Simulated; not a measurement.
# BCl₂F + H₂: a complex and its separated parts

The complex below is one end of an elementary step. How strongly is it bound against its free parts?

Method: PBE0-D4/def2-TZVP structures, single points in def2-TZVPP, no counterpoise correction; program: unnamed code, Gaussian basis.

Levels: SPW92, PBE-D4, BLYP-D4, r2SCAN-D4, B97M-V, PBE0-D4, B3LYP-D4, r2SCAN0-D4, BHLYP-D4, CAM-B3LYP-D4, wB97X-V, wB97M-V, B2PLYP, PBE-QIDH, RPA on PBE, Hartree-Fock, MP2, CCSD, CCSD(T).

Correlated methods freeze the cores. B3LYP uses VWN-RPA correlation. B2PLYP carries no dispersion term here.

94 further runs of the same task are left out: 94 set aside as unsound or not needed.

### 1 Where the work starts

The complex: 6 atoms, charge 0, spin multiplicity 1.

Atoms are counted from 1 here; the program's logs count them from 0.

Bond lengths: B1–F2 1.310 Å, B1–Cl3 1.739 Å, B1–Cl4 1.739 Å, H5–H6 0.747 Å. Angles: F2–B1–Cl3 119.3°, F2–B1–Cl4 119.3°, Cl3–B1–Cl4 121.5°.

As a file:

```
B     0.27449    0.62439   -0.76002
F     1.34191   -0.13049   -0.84962
Cl   -1.13219    0.22273   -1.69989
Cl    0.30005    2.01206    0.28744
H    -0.07087   -1.53967    1.43734
H    -0.71340   -1.18912    1.58475
```

Its parts: BCl₂F holds atoms 1, 2, 3, 4; H₂ holds atoms 5, 6. Each part counts its atoms afresh in its own runs.

### 2 Relaxing BCl₂F alone

The input, relax-a/in.yaml:

```yaml
crystal:
  periodic: [false, false, false]
  atoms:
    - {symbol: B, position_ang: [0.274493, 0.624394, -0.760021]}
    - {symbol: F, position_ang: [1.341910, -0.130494, -0.849618]}
    - {symbol: Cl, position_ang: [-1.132187, 0.222733, -1.699887]}
    - {symbol: Cl, position_ang: [0.300051, 2.012056, 0.287437]}
basis:
  gaussian: {orbitals: def2-TZVP}
hamiltonian: {xc: pbe0, dispersion: d4}
relax: {f_tol: 0.005, max_steps: 200}
```

Started as:

```sh
dft run in.yaml --threads 2 --pin off --events-out ev --progress --plain --max-ram 4352MiB
```

The log of the run (excerpt; [...] marks lines left out):

```text
Functional definition: PBE0
  name "PBE0"
  cite "Adamo & Barone, J. Chem. Phys. 110, 6158 (1999) doi:10.1063/1.478522"
  cite "Perdew, Burke & Ernzerhof, Phys. Rev. Lett. 77, 3865 (1996) doi:10.1103/PhysRevLett.77.3865"
  parent pbe
[...]
861 factors; their error is unknown
[...]
mean field -28432.80147215 eV, -1044.8861816565 hartree, gradient 4.4e-5 eV, S^2 0.000000; 0 other end points of the search recorded, 0 dependent functions left out
[...]
reference -28432.80149646 eV, -1044.8861825497 hartree; 24, 24 occupied and 112, 112 virtual orbitals, 861 factors
[...]
861 factors; their error is unknown
mean field -28432.80153359 eV, -1044.8861839142 hartree, gradient 2.2e-5 eV, S^2 0.000000; 1 other end points of the search recorded, 0 dependent functions left out
[...]
reference -28432.80155789 eV, -1044.8861848073 hartree; 24, 24 occupied and 112, 112 virtual orbitals, 861 factors
Total energy: -28432.88199542 eV, -1044.8891408319 hartree
Atom 0 at     0.275269     0.625942    -0.761974 Å, force     0.002223    -0.001563    -0.000195 eV/Å
Atom 1 at     1.341346    -0.130906    -0.848841 Å, force    -0.002798     0.001980     0.000234 eV/Å
Atom 2 at    -1.132371     0.222068    -1.699407 Å, force     0.000493     0.000047     0.000265 eV/Å
Atom 3 at     0.300023     2.011585     0.288133 Å, force     0.000083    -0.000465    -0.000303 eV/Å
Dipole moment:    -0.050364     0.035755     0.004104 e Å
```

Wall time 7 s (2 threads of Arm Neoverse V2, shared host).

Relaxation path: (the energy doesn't fall at every step)

```
step  energy from step 1 (eV)  largest force component (eV/Å)
   1                   0.0000                          0.0257
   2                   0.1438                          1.2696
   3                  -0.0001                          0.0028
```

Distances of close pairs at the start and the end, largest changes first:

| bond | before (Å) | after (Å) | change (Å) |
| --- | --- | --- | --- |
| B1–F2 | 1.310 | 1.310 | -0.000 |
| B1–Cl4 | 1.739 | 1.739 | -0.000 |
| B1–Cl3 | 1.739 | 1.739 | -0.000 |

### 3 Relaxing H₂ alone

The input, relax-b/in.yaml:

```yaml
crystal:
  periodic: [false, false, false]
  atoms:
    - {symbol: H, position_ang: [-0.070866, -1.539665, 1.437337]}
    - {symbol: H, position_ang: [-0.713401, -1.189124, 1.584751]}
basis:
  gaussian: {orbitals: def2-TZVP}
hamiltonian: {xc: pbe0, dispersion: d4}
relax: {f_tol: 0.005, max_steps: 200}
```

Started as:

```sh
dft run in.yaml --threads 2 --pin off --events-out ev --progress --plain --max-ram 4352MiB
```

The log of the run (excerpt; [...] marks lines left out):

```text
[... 5 set-up lines as earlier in the session ...]
[...]
88 factors; their error is unknown
[...]
mean field -31.78864778 eV, -1.1682112587 hartree, gradient 1.8e-5 eV, S^2 0.000000; 0 other end points of the search recorded, 0 dependent functions left out
[...]
reference -31.78866861 eV, -1.1682120244 hartree; 1, 1 occupied and 11, 11 virtual orbitals, 88 factors
Total energy: -31.79027516 eV, -1.1682710638 hartree
Atom 0 at    -0.071083    -1.539547     1.437387 Å, force    -0.000411     0.000224     0.000094 eV/Å
Atom 1 at    -0.713184    -1.189242     1.584701 Å, force     0.000411    -0.000224    -0.000094 eV/Å
Dipole moment:    -0.000000     0.000000     0.000000 e Å
```

It took 0.15 s on 2 threads of Arm Neoverse V2, shared host.

The steps of the relaxation:

| step | energy from step 1 (eV) | largest force component (eV/Å) |
| --- | --- | --- |
| 1 | 0.0000 | 0.0160 |
| 2 | 0.0000 | 0.0004 |

The bond:

| bond | before (Å) | after (Å) | change (Å) |
| --- | --- | --- | --- |
| H1–H2 | 0.747 | 0.746 | -0.001 |

### 4 SPW92/def2-TZVPP

The input, parta/in.yaml:

```yaml
crystal:
  periodic: [false, false, false]
  atoms:
    - {symbol: B, position_ang: [0.275269, 0.625942, -0.761974]}
    - {symbol: F, position_ang: [1.341346, -0.130906, -0.848841]}
    - {symbol: Cl, position_ang: [-1.132371, 0.222068, -1.699407]}
    - {symbol: Cl, position_ang: [0.300023, 2.011585, 0.288133]}
basis:
  gaussian: {orbitals: def2-TZVPP}
hamiltonian: {xc: lda}
```

The input, partb/in.yaml:

```yaml
crystal:
  periodic: [false, false, false]
  atoms:
    - {symbol: H, position_ang: [-0.071083, -1.539547, 1.437387]}
    - {symbol: H, position_ang: [-0.713184, -1.189242, 1.584701]}
basis:
  gaussian: {orbitals: def2-TZVPP}
hamiltonian: {xc: lda}
```

Each run has its own folder and the same command.

Started as:

```sh
dft run in.yaml --threads 2 --pin off --events-out ev --progress --plain --max-ram 4352MiB
```

Output in parta (excerpt; [...] marks lines left out):

```text
Functional definition: SPW92
  name "SPW92"
  cite "Dirac, Proc. Camb. Phil. Soc. 26, 376 (1930) doi:10.1017/S0305004100016108"
  cite "Slater, Phys. Rev. 81, 385 (1951) doi:10.1103/PhysRev.81.385"
  cite "Perdew & Wang, Phys. Rev. B 45, 13244 (1992) doi:10.1103/PhysRevB.45.13244"
[...]
913 factors; their error is unknown
[...]
mean field -28339.07752602 eV, -1041.4418901646 hartree, gradient 1.2e-5 eV, S^2 0.000000; 0 other end points of the search recorded, 0 dependent functions left out
reference -28339.07755726 eV, -1041.4418913126 hartree; 24, 24 occupied and 122, 122 virtual orbitals, 913 factors
Total energy: -28339.07755726 eV, -1041.4418913126 hartree
```

partb printed (excerpt; [...] marks lines left out):

```text
[... 5 set-up lines as earlier in the session ...]
[...]
118 factors; their error is unknown
[...]
mean field -30.93527227 eV, -1.1368502871 hartree, gradient 4.4e-5 eV, S^2 0.000000; 0 other end points of the search recorded, 0 dependent functions left out
reference -30.93529294 eV, -1.1368510470 hartree; 1, 1 occupied and 27, 27 virtual orbitals, 118 factors
Total energy: -30.93529294 eV, -1.1368510470 hartree
```

They took 0.65 s (parta), 0.05 s (partb) on 2 threads of Arm Neoverse V2, shared host.

### 5 PBE-D4/def2-TZVPP

Each input of step 4 (parta, partb) changes in the same lines:

```diff
-hamiltonian: {xc: lda}
+hamiltonian: {xc: pbe, dispersion: d4}
```

Each run has its own folder and the same command.

Started as:

```sh
dft run in.yaml --threads 2 --pin off --events-out ev --progress --plain --max-ram 4352MiB
```

Output in parta (excerpt; [...] marks lines left out):

```text
Functional definition: PBE
  name "PBE"
[... 2 set-up lines as earlier in the session ...]
[...]
913 factors; their error is unknown
[...]
mean field -28430.69415331 eV, -1044.8087391176 hartree, gradient 7.4e-6 eV, S^2 0.000000; 0 other end points of the search recorded, 0 dependent functions left out
reference -28430.69418700 eV, -1044.8087403557 hartree; 24, 24 occupied and 122, 122 virtual orbitals, 913 factors
Total energy: -28430.79051989 eV, -1044.8122805242 hartree
```

Log of partb (excerpt; [...] marks lines left out):

```text
[... 4 set-up lines as earlier in the session ...]
[...]
118 factors; their error is unknown
[...]
mean field -31.73221638 eV, -1.1661374433 hartree, gradient 3.1e-5 eV, S^2 0.000000; 0 other end points of the search recorded, 0 dependent functions left out
reference -31.73223806 eV, -1.1661382398 hartree; 1, 1 occupied and 27, 27 virtual orbitals, 118 factors
Total energy: -31.73425727 eV, -1.1662124444 hartree
```

Times: 0.95 s (parta), 0.1 s (partb) on 2 threads of Arm Neoverse V2, shared host.

### 6 BLYP-D4/def2-TZVPP

The same edit goes into each in.yaml of step 5 (parta, partb):

```diff
-hamiltonian: {xc: pbe, dispersion: d4}
+hamiltonian: {xc: {name: BLYP}, dispersion: d4}
```

The same command starts each run, in its folder.

Started as:

```sh
dft run in.yaml --threads 2 --pin off --events-out ev --progress --plain --max-ram 4352MiB
```

Output in parta (excerpt; [...] marks lines left out):

```text
Functional definition: BLYP
  name "BLYP"
  cite "Becke, Phys. Rev. A 38, 3098 (1988) doi:10.1103/PhysRevA.38.3098"
  cite "Lee, Yang & Parr, Phys. Rev. B 37, 785 (1988) doi:10.1103/PhysRevB.37.785"
[...]
913 factors; their error is unknown
[...]
mean field -28443.90567032 eV, -1045.2942534124 hartree, gradient 1.0e-5 eV, S^2 0.000000; 0 other end points of the search recorded, 0 dependent functions left out
reference -28443.90596966 eV, -1045.2942644130 hartree; 24, 24 occupied and 122, 122 virtual orbitals, 913 factors
Total energy: -28444.12373454 eV, -1045.3022671250 hartree
```

partb printed (excerpt; [...] marks lines left out):

```text
[... 4 set-up lines as earlier in the session ...]
[...]
118 factors; their error is unknown
[...]
mean field -31.82604586 eV, -1.1695856130 hartree, gradient 8.3e-5 eV, S^2 0.000000; 0 other end points of the search recorded, 0 dependent functions left out
reference -31.82623828 eV, -1.1695926844 hartree; 1, 1 occupied and 27, 27 virtual orbitals, 118 factors
Total energy: -31.83113615 eV, -1.1697726775 hartree
```

They took 1.1 s (parta), 0.1 s (partb) on 2 threads of Arm Neoverse V2, shared host.

### 7 r2SCAN-D4/def2-TZVPP

Each input of step 6 (parta, partb) changes in the same lines:

```diff
-hamiltonian: {xc: {name: BLYP}, dispersion: d4}
+hamiltonian: {xc: r2scan, dispersion: d4}
```

The same command starts each run, in its folder.

Started as:

```sh
dft run in.yaml --threads 2 --pin off --events-out ev --progress --plain --max-ram 4352MiB
```

Output in parta (excerpt; [...] marks lines left out):

```text
Functional definition: r2SCAN
  name "r2SCAN"
  cite "Furness, Kaplan, Ning, Perdew & Sun, J. Phys. Chem. Lett. 11, 8208 (2020) doi:10.1021/acs.jpclett.0c02405"
  cite "Furness, Kaplan, Ning, Perdew & Sun, J. Phys. Chem. Lett. 11, 9248 (2020) doi:10.1021/acs.jpclett.0c03077"
  parent r2scan
[...]
913 factors; their error is unknown
[...]
mean field -28441.39680624 eV, -1045.2020543581 hartree, gradient 2.3e-5 eV, S^2 0.000000; 0 other end points of the search recorded, 0 dependent functions left out
reference -28441.39681499 eV, -1045.2020546799 hartree; 24, 24 occupied and 122, 122 virtual orbitals, 913 factors
Total energy: -28441.41763620 eV, -1045.2028198452 hartree
```

Output in partb (excerpt; [...] marks lines left out):

```text
[... 5 set-up lines as earlier in the session ...]
[...]
118 factors; their error is unknown
[...]
mean field -31.87205489 eV, -1.1712764135 hartree, gradient 4.1e-5 eV, S^2 0.000000; 0 other end points of the search recorded, 0 dependent functions left out
reference -31.87206151 eV, -1.1712766567 hartree; 1, 1 occupied and 27, 27 virtual orbitals, 118 factors
Total energy: -31.87256289 eV, -1.1712950820 hartree
```

Wall times: 2.4 s (parta), 0.3 s (partb) on 2 threads of Arm Neoverse V2, shared host.

### 8 B97M-V/def2-TZVPP

Each input of step 7 (parta, partb) changes in the same lines:

```diff
-hamiltonian: {xc: r2scan, dispersion: d4}
+hamiltonian: {xc: {name: B97M-V}}
```

The same command starts each run, in its folder.

Started as:

```sh
dft run in.yaml --threads 2 --pin off --events-out ev --progress --plain --max-ram 4352MiB
```

Log of parta (excerpt; [...] marks lines left out):

```text
Functional definition: B97M-V
  name "B97M-V"
  cite "Mardirossian & Head-Gordon, J. Chem. Phys. 142, 074111 (2015) doi:10.1063/1.4907719"
  cite "Becke, J. Chem. Phys. 107, 8554 (1997) doi:10.1063/1.475007"
  cite "Vydrov & Van Voorhis, J. Chem. Phys. 133, 244103 (2010) doi:10.1063/1.3521275"
  # Of w^i u^j: cxij and so on, Table III.
[...]
  gx(w, u) = cx00 + cx01*u + cx02*u^2 + (cx10 + cx11*u)*w
[...]
  gos(w, u) = cos00 + cos01*u + cos03*u^3 + cos10*w + cos32*w^3*u^2
[...]
      + integral(e_c_pw_mod_opposite_spin*gos(b97_w_opposite, b97_u_opposite)) + vv10(b, c)
913 factors; their error is unknown
[...]
mean field -28437.44307844 eV, -1045.0567575415 hartree, gradient 2.2e-5 eV, S^2 0.000000; 0 other end points of the search recorded, 0 dependent functions left out
reference -28437.44312500 eV, -1045.0567592525 hartree; 24, 24 occupied and 122, 122 virtual orbitals, 913 factors
Total energy: -28437.44312500 eV, -1045.0567592525 hartree
```

Output in partb (excerpt; [...] marks lines left out):

```text
[... 5 set-up lines as earlier in the session ...]
  # Of w^i u^j: cxij and so on, Table III.
[...]
  gx(w, u) = cx00 + cx01*u + cx02*u^2 + (cx10 + cx11*u)*w
  gss(w, u) = css00 + css02*u^2 + css10*w + (css32*w^3 + css42*w^4)*u^2
  gos(w, u) = cos00 + cos01*u + cos03*u^3 + cos10*w + cos32*w^3*u^2
[...]
      + integral(e_c_pw_mod_opposite_spin*gos(b97_w_opposite, b97_u_opposite)) + vv10(b, c)
118 factors; their error is unknown
[...]
mean field -31.90530457 eV, -1.1724983166 hartree, gradient 8.2e-6 eV, S^2 0.000000; 0 other end points of the search recorded, 0 dependent functions left out
reference -31.90533425 eV, -1.1724994074 hartree; 1, 1 occupied and 27, 27 virtual orbitals, 118 factors
Total energy: -31.90533425 eV, -1.1724994074 hartree
```

Wall times: 4.1 s (parta), 0.2 s (partb) on 2 threads of Arm Neoverse V2, shared host.

### 9 PBE0-D4/def2-TZVPP

The same edit goes into each in.yaml of step 8 (parta, partb):

```diff
-hamiltonian: {xc: {name: B97M-V}}
+hamiltonian: {xc: pbe0, dispersion: d4}
+output: {orbitals: {seedname: orbitals}}
```

Each run has its own folder and the same command.

Started as:

```sh
dft run in.yaml --threads 2 --pin off --events-out ev --progress --plain --max-ram 4352MiB
```

parta printed (excerpt; [...] marks lines left out):

```text
[... 5 set-up lines as earlier in the session ...]
[...]
975 factors; their error is unknown
[...]
mean field -28432.80303499 eV, -1044.8862390897 hartree, gradient 2.7e-5 eV, S^2 0.000000; 0 other end points of the search recorded, 0 dependent functions left out
reference -28432.80305930 eV, -1044.8862399831 hartree; 24, 24 occupied and 122, 122 virtual orbitals, 975 factors
Total energy: -28432.88349682 eV, -1044.8891960074 hartree
```

partb printed (excerpt; [...] marks lines left out):

```text
[... 5 set-up lines as earlier in the session ...]
[...]
118 factors; their error is unknown
[...]
mean field -31.79610851 eV, -1.1684854355 hartree, gradient 5.5e-5 eV, S^2 0.000000; 0 other end points of the search recorded, 0 dependent functions left out
reference -31.79612450 eV, -1.1684860231 hartree; 1, 1 occupied and 27, 27 virtual orbitals, 118 factors
Total energy: -31.79773104 eV, -1.1685450625 hartree
```

Times: 1.4 s (parta), 0.1 s (partb) on 2 threads of Arm Neoverse V2, shared host.

### 10 B3LYP-D4/def2-TZVPP

The same edit goes into each in.yaml of step 9 (parta, partb):

```diff
-hamiltonian: {xc: pbe0, dispersion: d4}
-output: {orbitals: {seedname: orbitals}}
+hamiltonian: {xc: {name: B3LYP}, dispersion: d4}
```

The same command starts each run, in its folder.

Started as:

```sh
dft run in.yaml --threads 2 --pin off --events-out ev --progress --plain --max-ram 4352MiB
```

parta printed (excerpt; [...] marks lines left out):

```text
Functional definition: B3LYP
  name "B3LYP"
  cite "Stephens, Devlin, Chabalowski & Frisch, J. Phys. Chem. 98, 11623 (1994) doi:10.1021/j100096a001"
[... 2 set-up lines as earlier in the session ...]
  cite "Vosko, Wilk & Nusair, Can. J. Phys. 58, 1200 (1980) doi:10.1139/p80-159"
[...]
951 factors; their error is unknown
[...]
mean field -28445.37649476 eV, -1045.3483052137 hartree, gradient 6.7e-5 eV, S^2 0.000000; 0 other end points of the search recorded, 0 dependent functions left out
reference -28445.37671542 eV, -1045.3483133229 hartree; 24, 24 occupied and 122, 122 virtual orbitals, 951 factors
Total energy: -28445.53608965 eV, -1045.3541702178 hartree
```

partb printed (excerpt; [...] marks lines left out):

```text
[... 6 set-up lines as earlier in the session ...]
[...]
118 factors; their error is unknown
[...]
mean field -32.10923165 eV, -1.1799924987 hartree, gradient 4.5e-5 eV, S^2 0.000000; 0 other end points of the search recorded, 0 dependent functions left out
reference -32.10937375 eV, -1.1799977208 hartree; 1, 1 occupied and 27, 27 virtual orbitals, 118 factors
Total energy: -32.11252482 eV, -1.1801135203 hartree
```

They took 1.4 s (parta), 0.1 s (partb) on 2 threads of Arm Neoverse V2, shared host.

### 11 r2SCAN0-D4/def2-TZVPP

The same edit goes into each in.yaml of step 10 (parta, partb):

```diff
-hamiltonian: {xc: {name: B3LYP}, dispersion: d4}
+hamiltonian: {xc: {name: r2SCAN0}, dispersion: d4}
```

Each run has its own folder and the same command.

Started as:

```sh
dft run in.yaml --threads 2 --pin off --events-out ev --progress --plain --max-ram 4352MiB
```

parta printed (excerpt; [...] marks lines left out):

```text
Functional definition: r2SCAN0
  name "r2SCAN0"
  cite "Bursch, Neugebauer, Ehlert & Grimme, J. Chem. Phys. 156, 134105 (2022) doi:10.1063/5.0086040"
[... 3 set-up lines as earlier in the session ...]
[...]
975 factors; their error is unknown
[...]
mean field -28440.81326484 eV, -1045.1806096071 hartree, gradient 4.3e-5 eV, S^2 0.000000; 0 other end points of the search recorded, 0 dependent functions left out
reference -28440.81327162 eV, -1045.1806098565 hartree; 24, 24 occupied and 122, 122 virtual orbitals, 975 factors
Total energy: -28440.83847069 eV, -1045.1815359051 hartree
```

Output in partb (excerpt; [...] marks lines left out):

```text
[... 6 set-up lines as earlier in the session ...]
[...]
118 factors; their error is unknown
[...]
mean field -31.85187706 eV, -1.1705348920 hartree, gradient 1.4e-5 eV, S^2 0.000000; 0 other end points of the search recorded, 0 dependent functions left out
reference -31.85188219 eV, -1.1705350804 hartree; 1, 1 occupied and 27, 27 virtual orbitals, 118 factors
Total energy: -31.85242356 eV, -1.1705549754 hartree
```

Wall times: 2.8 s (parta), 0.3 s (partb) on 2 threads of Arm Neoverse V2, shared host.

### 12 BHLYP-D4/def2-TZVPP

Each input of step 11 (parta, partb) changes in the same lines:

```diff
-hamiltonian: {xc: {name: r2SCAN0}, dispersion: d4}
+hamiltonian: {xc: {name: BHLYP}, dispersion: d4}
```

One command serves all of them, each in its own folder.

Started as:

```sh
dft run in.yaml --threads 2 --pin off --events-out ev --progress --plain --max-ram 4352MiB
```

parta printed (excerpt; [...] marks lines left out):

```text
Functional definition: BHLYP
  name "BHLYP"
  cite "Becke, J. Chem. Phys. 98, 1372 (1993) doi:10.1063/1.464304"
[... 2 set-up lines as earlier in the session ...]
[...]
1072 factors; their error is unknown
[...]
mean field -28443.27452959 eV, -1045.2710594187 hartree, gradient 1.5e-5 eV, S^2 0.000000; 0 other end points of the search recorded, 0 dependent functions left out
reference -28443.27467751 eV, -1045.2710648544 hartree; 24, 24 occupied and 122, 122 virtual orbitals, 1072 factors
Total energy: -28443.39991225 eV, -1045.2756671463 hartree
```

Output in partb (excerpt; [...] marks lines left out):

```text
[... 5 set-up lines as earlier in the session ...]
[...]
118 factors; their error is unknown
[...]
mean field -31.83806555 eV, -1.1700273282 hartree, gradient 5.6e-5 eV, S^2 0.000000; 0 other end points of the search recorded, 0 dependent functions left out
reference -31.83816111 eV, -1.1700308400 hartree; 1, 1 occupied and 27, 27 virtual orbitals, 118 factors
Total energy: -31.83990469 eV, -1.1700949154 hartree
```

Wall times: 1.6 s (parta), 0.1 s (partb) on 2 threads of Arm Neoverse V2, shared host.

### 13 CAM-B3LYP-D4/def2-TZVPP

The same edit goes into each in.yaml of step 12 (parta, partb):

```diff
-hamiltonian: {xc: {name: BHLYP}, dispersion: d4}
+hamiltonian: {xc: {name: CAM-B3LYP}, dispersion: d4}
```

Each run has its own folder and the same command.

Started as:

```sh
dft run in.yaml --threads 2 --pin off --events-out ev --progress --plain --max-ram 4352MiB
```

Log of parta (excerpt; [...] marks lines left out):

```text
Functional definition: CAM-B3LYP
  name "CAM-B3LYP"
  cite "Yanai, Tew & Handy, Chem. Phys. Lett. 393, 51 (2004) doi:10.1016/j.cplett.2004.06.011"
  cite "Iikura, Tsuneda, Yanai & Hirao, J. Chem. Phys. 115, 3540 (2001) doi:10.1063/1.1383587"
[... 2 set-up lines as earlier in the session ...]
[...]
951 factors; their error is unknown
167 factors; integrals over basis functions are off by at most 1.5e-5 eV
[...]
mean field -28444.27411580 eV, -1045.3077935341 hartree, gradient 6.6e-5 eV, S^2 0.000000; 0 other end points of the search recorded, 0 dependent functions left out
reference -28444.27422330 eV, -1045.3077974846 hartree; 24, 24 occupied and 122, 122 virtual orbitals, 951 factors
Total energy: -28444.35617296 eV, -1045.3108090791 hartree
```

partb printed (excerpt; [...] marks lines left out):

```text
[... 6 set-up lines as earlier in the session ...]
[...]
  # Exact exchange under (alpha + beta erf(omega r))/r, Becke's under what is left of 1/r.
[...]
118 factors; their error is unknown
42 factors; integrals over basis functions are off by at most 6.3e-5 eV
[...]
mean field -31.88030504 eV, -1.1715796012 hartree, gradient 6.4e-5 eV, S^2 0.000000; 0 other end points of the search recorded, 0 dependent functions left out
reference -31.88037498 eV, -1.1715821713 hartree; 1, 1 occupied and 27, 27 virtual orbitals, 118 factors
Total energy: -31.88188837 eV, -1.1716377874 hartree
```

Wall times: 1.7 s (parta), 0.1 s (partb) on 2 threads of Arm Neoverse V2, shared host.

(Continued in part 2 of 2.)
